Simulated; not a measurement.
**TcB2 (P6_3/mmc): how the settings move a single-point run**

How sensitive is a single-point run of TcB2 (P6_3/mmc) to its settings? A reference run comes first, then three runs with altered input.

Computed with an electronic-structure code (reference: DFT PBE, scalar-relativistic, plane waves, PAW, unless a step's input says otherwise).

1 further run of the same task is left out (it didn't finish). Runs told in other sessions of the task aren't counted.

### 1 The system as given

It takes space group P6_3/mmc (No. 194, hexagonal). Conventional cell: a = 2.891 Å, b = 2.891 Å, c = 7.435 Å, α = 90.00°, β = 90.00°, γ = 120.00°. B (site symmetry 3m) has 3 B at 1.81 Å and 4 Tc at 2.22 to 2.25 Å in its first shell of neighbours. Around Tc (site symmetry -6m2) lie 8 B at 2.22 to 2.25 Å.

Coordinates:

```cif
data_structure
_symmetry_space_group_name_H-M 'P 1'
_symmetry_Int_Tables_number 1
_cell_length_a 2.8907
_cell_length_b 2.8907
_cell_length_c 7.4353
_cell_angle_alpha 90.000
_cell_angle_beta 90.000
_cell_angle_gamma 120.000
_cell_volume 53.81
loop_
_atom_site_label
_atom_site_type_symbol
_atom_site_fract_x
_atom_site_fract_y
_atom_site_fract_z
_atom_site_occupancy
B1 B 0.33333 0.66667 0.95205 1
B2 B 0.66667 0.33333 0.04795 1
B3 B 0.66667 0.33333 0.45205 1
B4 B 0.33333 0.66667 0.54795 1
Tc1 Tc 0.33333 0.66667 0.25000 1
Tc2 Tc 0.66667 0.33333 0.75000 1
```

### 2 Baseline

Contents of input.yaml:

```yaml
crystal:
  lattice:
    - [2.8907177479, 0.0, 0.0]
    - [-1.4453588739, 2.5034350048, 0.0]
    - [0.0, 0.0, 7.4353118906]
  atoms:
    - { symbol: B, position: [0.3333333333, 0.6666666667, 0.95204626] }
    - { symbol: B, position: [0.6666666667, 0.3333333333, 0.04795374] }
    - { symbol: B, position: [0.6666666667, 0.3333333333, 0.45204626] }
    - { symbol: B, position: [0.3333333333, 0.6666666667, 0.54795374] }
    - { symbol: Tc, position: [0.3333333333, 0.6666666667, 0.25] }
    - { symbol: Tc, position: [0.6666666667, 0.3333333333, 0.75] }
basis:
  ecutwfc: 600
  ecutrho_ratio: 5
kpoints:
  mp_grid: { grid: [10, 10, 4] }
hamiltonian:
  xc: pbe
scf:
  occupations: { method: gaussian, width: 0.05 }
output:
  forces: true
  stress: true
  eigenvalues: true
```

Command:

```console
> dft run input.yaml --threads 4 --pin off --max-ram 8192MiB --backend cpu --events-out ev --progress --plain --runs-dir out
```

The main lines of its log:

```text
[...]
Basis set: ecut = 600 eV, 1763 PW (Γ), exchange–correlation on 54×54×144 points (8 copies of the dense FFT grid, shifted against one another)
[...]
k-points: 42 of 400
[...]
SCF iter   1: F=—  HF=-11424.097447 eV  |F-HF|=—  |Δ(HF+E_count)|=         —  Δρ=9.59e-2  dr2=7.45e0  ethr=3.10e-3  ⟨swp⟩=6.1  Hψ=4729  notcnv=0
preconditioner: auto → none  [insulator: Δε(μ)=0.076 eV  Ē_g=8.344 eV  σ=0.050 eV  W_gap=0.69  n_scr=12 (ndim 8)  ℏωp=25.8 eV  f_vac=0.000  D(μ)=1.83/eV (n_scr^D=4)  ε∞_Penn≈10.6]
SCF iter   2: F=—  HF=-11422.560094 eV  |F-HF|=—  |Δ(HF+E_count)|=    1.54e0  Δρ=3.10e-2  dr2=5.66e-1  ethr=3.10e-3  ⟨swp⟩=2.9  Hψ=2355  notcnv=0  defer=45
[...]
SCF iter   6: F=—  HF=-11422.430800 eV  |F-HF|=—  |Δ(HF+E_count)|=   7.76e-6  Δρ=3.18e-5  dr2=1.61e-7  ethr=1.66e-8  ⟨swp⟩=2.0  Hψ=1654  notcnv=0  defer=44
SCF iter   7: F=-11422.430800 eV  HF=-11422.430800 eV  |F-HF|=6.63e-9  |Δ(HF+E_count)|=   2.02e-7  Δρ=5.67e-6  dr2=5.67e-9  ethr=2.38e-10  ⟨swp⟩=10.2  Hψ=4717  notcnv=0
[...]
SCF converged after 7 iterations
Free energy (F): -11422.430800 eV
[...]
E sigma→0 (E₀):  -11422.429828 eV
[...]
Fermi energy:    17.047643 eV
[...]
  P = ⅓ Tr σ = 2.3924 GPa (23.924 kbar)
[...]
```

Wall time 1.6 s (4 threads of Arm Neoverse V1, shared host); peak memory 0.42 GiB.

### 3 Changed: xc_grid 3, dr2_threshold 1.0e-08, n_extra_bands 4

Contents of input.yaml:

```yaml
crystal:
  lattice:
    - [2.888760077885, -2.88479737408e-11, 0.0]
    - [-1.444380038917, 2.501739612901, 0.0]
    - [0.0, 0.0, 7.445392907149]
  atoms:
    - { symbol: B, position: [0.3333333333333, 0.6666666666667, 0.952074016001] }
    - { symbol: B, position: [0.6666666666667, 0.3333333333333, 0.04792598399903] }
    - { symbol: B, position: [0.6666666666667, 0.3333333333333, 0.452074016001] }
    - { symbol: B, position: [0.3333333333333, 0.6666666666667, 0.547925983999] }
    - { symbol: Tc, position: [0.3333333333333, 0.6666666666667, 0.25] }
    - { symbol: Tc, position: [0.6666666666667, 0.3333333333333, 0.75] }
basis:
  ecutwfc: 600
  ecutrho_ratio: 5
  xc_grid: 3
kpoints:
  mp_grid: { grid: [10, 10, 4] }
hamiltonian:
  xc: pbe
scf:
  occupations: { method: gaussian, width: 0.05 }
  convergence: { dr2_threshold: 1.0e-08 }
  n_extra_bands: 4
output:
  forces: true
  stress: true
```

Command:

```console
> dft run input.yaml --threads 4 --pin off --max-ram 8192MiB --backend cpu --events-out ev --progress --plain --runs-dir out
```

What it wrote:

```text
Warning: output.stress: scf.convergence.dr2_threshold = 1e-8 eV is looser than the 6e-10 eV advised for a printed stress (1e-10 eV for each atom of the cell: 6). What an SCF threshold leaves in a stress goes as its square root, and in the free energy as the threshold itself, and one threshold admits the most on a small cell: of the crystals measured, under no hybrid functional and no lock of the moments, on runs that ended without the residual-converged pass, on stresses that held no estimate of that error, the worst erred by over 100 MPa in a component at 1e-7 eV an atom and by under 5 at 1e-10. Set scf.convergence.dr2_threshold to 6e-10 eV or tighter. The threshold is an SCF's pass mark: one that does not reach it within its budget of iterations ends unconverged, or closes short of it on a stop that the run arms, and scf.convergence.dr2_threshold's page says what that costs each kind of run
Warning: RAYON_NUM_THREADS=4 ignored (pool sized by the plan → 4); use --threads N
scf.n_extra_bands = 4 over 21 filled bands (N_el = 42.0): the run solves 25 bands
Engine: dft, aarch64-unknown-linux-gnu
Pseudopotentials: kind: paw
Pseudopotential: B, paw, valence charge 3, recommended cutoff 420 eV (normal), B.paw
Pseudopotential: Tc, paw, valence charge 15, recommended cutoff 500 eV (normal), Tc.paw
Functional definition: PBE
  parameter kappa = 0.804
  parameter beta = 0.06672455060314922
  exchange = pbe_x(kappa = kappa, mu = beta*pi^2/3)
  correlation = pbe_c(beta = beta)
Crystal: 6 atoms, lattice volume = 53.807 Å³
Basis set: ecut = 600 eV, 1757 PW (Γ), exchange–correlation on 81×81×216 points (27 copies of the dense FFT grid, shifted against one another)
Bands: 25, of which v1, the nominal top of the filled ones, is band 21 counted from 1 (20 counted from 0)
Symmetry: 24 space group operations
Space group: P63/mmc (ITA 194), of the structure as read, at distance tolerance 3.8e-5 Å
k-points: 42 of 400
Non-local potential: B, projectors of the file, l = 0: 2, l = 1: 2, l = 2: 1
Non-local potential: Tc, projectors of the file, l = 0: 3, l = 1: 3, l = 2: 2, l = 3: 2
PAW form: soft (Blöchl's): semilocal exchange-correlation on the pseudo side does not see the compensation charge
PAW one-centre angular grid: B, 110 points (default); XC on 64 Gauss nodes
PAW one-centre angular grid: Tc, 590 points (default); XC on 64 Gauss nodes
Initial density: superposition of atomic densities (chi_scale 0.1, normalization cell, long waves kept (reshape's long-wave potential 0.00 eV rms))
Initial wavefunctions: pseudopotential atomic-orbital guess
Functional: x = pbe(κ = 0.804, μ = 0.2195149727645171), c = pbe(β = 0.06672455060314922)
SCF iter   1: F=—  HF=-11424.095151 eV  |F-HF|=—  |Δ(HF+E_count)|=         —  Δρ=9.59e-2  dr2=7.45e0  ethr=3.10e-3  ⟨swp⟩=6.0  Hψ=4484  notcnv=0
preconditioner: auto → none  [insulator: Δε(μ)=0.074 eV  Ē_g=7.521 eV  σ=0.050 eV  W_gap=0.68  n_scr=12 (ndim 8)  ℏωp=25.8 eV  f_vac=0.000  D(μ)=1.85/eV (n_scr^D=4)  ε∞_Penn≈12.8]
SCF iter   2: F=—  HF=-11422.496640 eV  |F-HF|=—  |Δ(HF+E_count)|=    1.60e0  Δρ=2.37e-2  dr2=2.18e-1  ethr=3.10e-3  ⟨swp⟩=3.1  Hψ=2316  notcnv=0  defer=9
SCF iter   3: F=—  HF=-11422.435015 eV  |F-HF|=—  |Δ(HF+E_count)|=   6.16e-2  Δρ=8.32e-3  dr2=2.07e-2  ethr=5.18e-4  ⟨swp⟩=2.4  Hψ=1735  notcnv=0  defer=9
SCF iter   4: F=—  HF=-11422.431103 eV  |F-HF|=—  |Δ(HF+E_count)|=   3.91e-3  Δρ=8.69e-4  dr2=1.57e-4  ethr=4.93e-5  ⟨swp⟩=2.1  Hψ=1538  notcnv=0  defer=9
SCF iter   5: F=—  HF=-11422.431142 eV  |F-HF|=—  |Δ(HF+E_count)|=   3.86e-5  Δρ=1.09e-4  dr2=3.87e-6  ethr=3.74e-7  ⟨swp⟩=2.6  Hψ=1891  notcnv=0  defer=9
SCF iter   6: F=—  HF=-11422.431146 eV  |F-HF|=—  |Δ(HF+E_count)|=   4.78e-6  Δρ=2.64e-5  dr2=1.83e-7  ethr=9.20e-9  ⟨swp⟩=2.0  Hψ=1839  notcnv=0  defer=9
SCF iter   7: F=-11422.431146 eV  HF=-11422.431146 eV  |F-HF|=3.45e-9  |Δ(HF+E_count)|=   4.10e-8  Δρ=4.29e-6  dr2=3.30e-9  ethr=2.38e-11  ⟨swp⟩=5.0  Hψ=4338  notcnv=0
SCF 1 converged in 7 iterations: F = -11422.431146 eV  dr2 = 3.30e-9
SCF converged after 7 iterations
Free energy (F): -11422.431146 eV
Harris-Foulkes:  -11422.431146 eV  (|F-HF|=3.45e-9)
Internal energy: -11422.429187 eV  (E = F + TS)
E sigma→0 (E₀):  -11422.430167 eV
Entropy (-TS):   -0.001960 eV (-0.327 meV/atom)
Fermi energy:    17.052037 eV
--- Per-component energies (eV) ---
  E_band       = -137.993188
  E_kinetic    = 1444.110283
  E_local      = -3001.053708  (includes V_loc(G=0)·N_el)
  E_nonlocal   = 617.363246
  E_hartree    = 899.589465
  E_xc         = -610.318304
  E_vxc        = -746.377173  (∫ρ·V_xc dr)
  E_paw        = -6870.838278  (= ΣΔE_a)
  E_vpaw       = -251.216045  (= ΣTr[D̂ρ^β])
  E_aug_tail   = -0.000006  (compensation charges beyond the density's cutoff)
  E_ewald      = -3901.281886
  E_smearing   = -0.001960  (= −TS)
  E_closure    = -0.000000  (closes the sum)
  Σ components = -11422.431146   (vs F -11422.431146, Δ=0.00e0)
--- Forces (eV/Å), atoms counted from 1 ---
  atom   1  B      0.00000000    -0.00000000     0.00158602
  atom   2  B     -0.00000000     0.00000000    -0.00158602
  atom   3  B     -0.00000000     0.00000000     0.00158602
  atom   4  B      0.00000000    -0.00000000    -0.00158602
  atom   5  Tc     0.00000000     0.00000000    -0.00000000
  atom   6  Tc    -0.00000000    -0.00000000     0.00000000
  max |Σ_I F_I| component: 2.78e-17 eV/Å
--- Stress (GPa, compression-positive) ---
        2.249774       0.000000       0.000000
        0.000000       2.249774      -0.000000
        0.000000      -0.000000       2.246013
  P = ⅓ Tr σ = 2.2485 GPa (22.485 kbar)
```

It took 1.6 s on 4 threads of Arm Neoverse V1, shared host; peak memory 0.45 GiB.

Changing the numerical grids, convergence setting, band count and cell leaves the energy as it was (-0.1 meV/atom).

### 4 Changed: xc r2scan

Contents of input.yaml:

```yaml
crystal:
  lattice:
    - [2.888760077885, -2.88479737408e-11, 0.0]
    - [-1.444380038917, 2.501739612901, 0.0]
    - [0.0, 0.0, 7.445392907149]
  atoms:
    - { symbol: B, position: [0.3333333333333, 0.6666666666667, 0.952074016001] }
    - { symbol: B, position: [0.6666666666667, 0.3333333333333, 0.04792598399903] }
    - { symbol: B, position: [0.6666666666667, 0.3333333333333, 0.452074016001] }
    - { symbol: B, position: [0.3333333333333, 0.6666666666667, 0.547925983999] }
    - { symbol: Tc, position: [0.3333333333333, 0.6666666666667, 0.25] }
    - { symbol: Tc, position: [0.6666666666667, 0.3333333333333, 0.75] }
basis:
  ecutwfc: 600
  ecutrho_ratio: 5
kpoints:
  mp_grid: { grid: [10, 10, 4] }
hamiltonian:
  xc: r2scan
scf:
  occupations: { method: gaussian, width: 0.05 }
output:
  forces: true
  stress: true
```

Command:

```console
> dft run input.yaml --threads 4 --pin off --max-ram 8192MiB --backend cpu --events-out ev --progress --plain --runs-dir out
```

What it wrote:

```text
Warning: RAYON_NUM_THREADS=4 ignored (pool sized by the plan → 4); use --threads N
Engine: dft, aarch64-unknown-linux-gnu
Pseudopotentials: kind: paw
Pseudopotential: B, paw, valence charge 3, recommended cutoff 500 eV (meta_gga), B.paw
Pseudopotential: Tc, paw, valence charge 15, recommended cutoff 500 eV (normal), Tc.paw
Functional definition: r2SCAN
  parameter k0 = 0.174
  parameter k1 = 0.065
  parameter a1 = 4.9479
  exchange = r2scan_x(k0 = k0, k1 = k1, a1 = a1)
  correlation = r2scan_c
Crystal: 6 atoms, lattice volume = 53.807 Å³
Basis set: ecut = 600 eV, 1757 PW (Γ), exchange–correlation on 108×108×288 points (64 copies of the dense FFT grid, shifted against one another)
Bands: 27, of which v1, the nominal top of the filled ones, is band 21 counted from 1 (20 counted from 0)
Symmetry: 24 space group operations
Space group: P63/mmc (ITA 194), of the structure as read, at distance tolerance 3.8e-5 Å
k-points: 42 of 400
Non-local potential: B, projectors of the file, l = 0: 2, l = 1: 2, l = 2: 1
Non-local potential: Tc, projectors of the file, l = 0: 3, l = 1: 3, l = 2: 2, l = 3: 2
PAW form: soft (Blöchl's): semilocal exchange-correlation on the pseudo side does not see the compensation charge
PAW frozen core: B, regenerated for the run's functional (the file was generated under x = pbe(κ = 0.804, μ = 0.2195149727645171), c = pbe(β = 0.06672455060314922))
PAW frozen core: Tc, regenerated for the run's functional (the file was generated under x = pbe(κ = 0.804, μ = 0.2195149727645171), c = pbe(β = 0.06672455060314922))
PAW one-centre angular grid: B, 302 points (default); XC on 160 Gauss nodes
PAW one-centre angular grid: Tc, 590 points (default); XC on 160 Gauss nodes
Initial density: superposition of atomic densities (chi_scale 0.1, normalization cell, long waves kept (reshape's long-wave potential 0.00 eV rms))
Initial wavefunctions: pseudopotential atomic-orbital guess
Functional: x = r2scan, c = r2scan; τ floored in thin density (d = 2e-4 eV/Å³)
SCF iter   1: F=—  HF=-11449.102429 eV  |F-HF|=—  |Δ(HF+E_count)|=         —  Δρ=8.99e-2  dr2=6.16e0  dr2_τ=1.16e0  ethr=3.10e-3  ⟨swp⟩=6.0  Hψ=4833  notcnv=0  defer=1
preconditioner: auto → none  [insulator: Δε(μ)=0.101 eV  Ē_g=8.802 eV  σ=0.050 eV  W_gap=0.80  n_scr=12 (ndim 8)  ℏωp=25.8 eV  f_vac=0.000  D(μ)=1.57/eV (n_scr^D=4)  ε∞_Penn≈9.6]
SCF iter   2: F=—  HF=-11449.972958 eV  |F-HF|=—  |Δ(HF+E_count)|=   8.71e-1  Δρ=9.44e-2  dr2=9.54e0  dr2_τ=2.43e0  ethr=3.10e-3  ⟨swp⟩=3.5  Hψ=2803  notcnv=0  defer=44
SCF iter   3: F=—  HF=-11448.214369 eV  |F-HF|=—  |Δ(HF+E_count)|=    1.76e0  Δρ=2.19e-2  dr2=1.84e-1  dr2_τ=1.94e-2  ethr=3.10e-3  ⟨swp⟩=3.3  Hψ=2561  notcnv=0  defer=48
SCF iter   4: F=—  HF=-11448.243709 eV  |F-HF|=—  |Δ(HF+E_count)|=   2.93e-2  Δρ=4.78e-3  dr2=1.73e-2  dr2_τ=4.23e-3  ethr=4.38e-4  ⟨swp⟩=2.2  Hψ=1966  notcnv=0  defer=48
SCF iter   5: F=—  HF=-11448.241015 eV  |F-HF|=—  |Δ(HF+E_count)|=   2.69e-3  Δρ=7.16e-4  dr2=2.48e-4  dr2_τ=9.67e-5  ethr=4.13e-5  ⟨swp⟩=2.1  Hψ=1700  notcnv=0  defer=6
automatic band count: iteration 5 solves 26 bands in place of 27: the levels show a gap, and the empty bands left out lie too high to hold charge; the band table lists the bands solved (type scf.n_extra_bands for more)
SCF iter   6: F=—  HF=-11448.241042 eV  |F-HF|=—  |Δ(HF+E_count)|=   2.75e-5  Δρ=3.50e-4  dr2=9.25e-5  dr2_τ=1.18e-5  ethr=5.91e-7  ⟨swp⟩=6.5  Hψ=3525  notcnv=0  defer=45
automatic band count: iteration 6 solves 27 bands in place of 26: the levels no longer show a gap clear of their residuals, so the SCF keeps every band
SCF iter   7: F=—  HF=-11448.241037 eV  |F-HF|=—  |Δ(HF+E_count)|=   5.11e-6  Δρ=3.27e-5  dr2=5.01e-7  dr2_τ=8.00e-8  ethr=2.20e-7  ⟨swp⟩=2.4  Hψ=2058  notcnv=0  defer=45
SCF iter   8: F=-11448.241037 eV  HF=-11448.241037 eV  |F-HF|=2.58e-9  |Δ(HF+E_count)|=   1.57e-7  Δρ=5.43e-6  dr2=1.29e-8  dr2_τ=4.14e-9  ethr=2.38e-10  ⟨swp⟩=5.0  Hψ=4338  notcnv=0
SCF 1 converged in 8 iterations: F = -11448.241037 eV  dr2 = 1.29e-8
SCF converged after 8 iterations
Free energy (F): -11448.241037 eV
Harris-Foulkes:  -11448.241037 eV  (|F-HF|=2.58e-9)
Internal energy: -11448.239087 eV  (E = F + TS)
E sigma→0 (E₀):  -11448.240062 eV
Entropy (-TS):   -0.001950 eV (-0.325 meV/atom)
Fermi energy:    17.013309 eV
--- Per-component energies (eV) ---
  E_band       = -170.370220
  E_kinetic    = 1442.339481
  E_local      = -2994.933740  (includes V_loc(G=0)·N_el)
  E_nonlocal   = 613.369631
  E_hartree    = 898.460112
  E_xc         = -596.802511
  E_vxc        = -832.385712  (∫ρ·V_xc dr)
  E_paw        = -6908.829316  (= ΣΔE_a)
  E_vpaw       = -248.335540  (= ΣTr[D̂ρ^β])
  E_aug_tail   = -0.000006  (compensation charges beyond the density's cutoff)
  E_vtau       = 52.649634  (kinetic-family band-sum trace: ∫τ·v_τ [+ j·A + Jᵃ·Aᵃ] dr)
  E_ewald      = -3901.281886
  E_core_change = -0.560852  (= ΣΔE_core)
  E_smearing   = -0.001950  (= −TS)
  E_closure    = 0.000000  (closes the sum)
  Σ components = -11448.241037   (vs F -11448.241037, Δ=0.00e0)
--- Forces (eV/Å), atoms counted from 1 ---
  atom   1  B      0.00000000     0.00000000    -0.03929092
  atom   2  B     -0.00000000    -0.00000000     0.03929092
  atom   3  B     -0.00000000    -0.00000000    -0.03929092
  atom   4  B      0.00000000     0.00000000     0.03929092
  atom   5  Tc     0.00000000     0.00000000    -0.00000000
  atom   6  Tc    -0.00000000     0.00000000     0.00000000
  max |Σ_I F_I| component: 1.39e-17 eV/Å
--- Stress (GPa, compression-positive) ---
        0.380633       0.000000       0.000000
        0.000000       0.380633      -0.000000
        0.000000      -0.000000      -1.578101
  P = ⅓ Tr σ = -0.2723 GPa (-2.723 kbar)
```

Wall time 3.3 s (4 threads of Arm Neoverse V1, shared host); peak memory 0.63 GiB.

After a change of functional the difference of the totals has no physical meaning; the pressure goes from 2.4 to -0.3 GPa and the largest force goes from 0.00 to 0.04 eV/Å. The cell changed too.

[end of part 1 of 2]
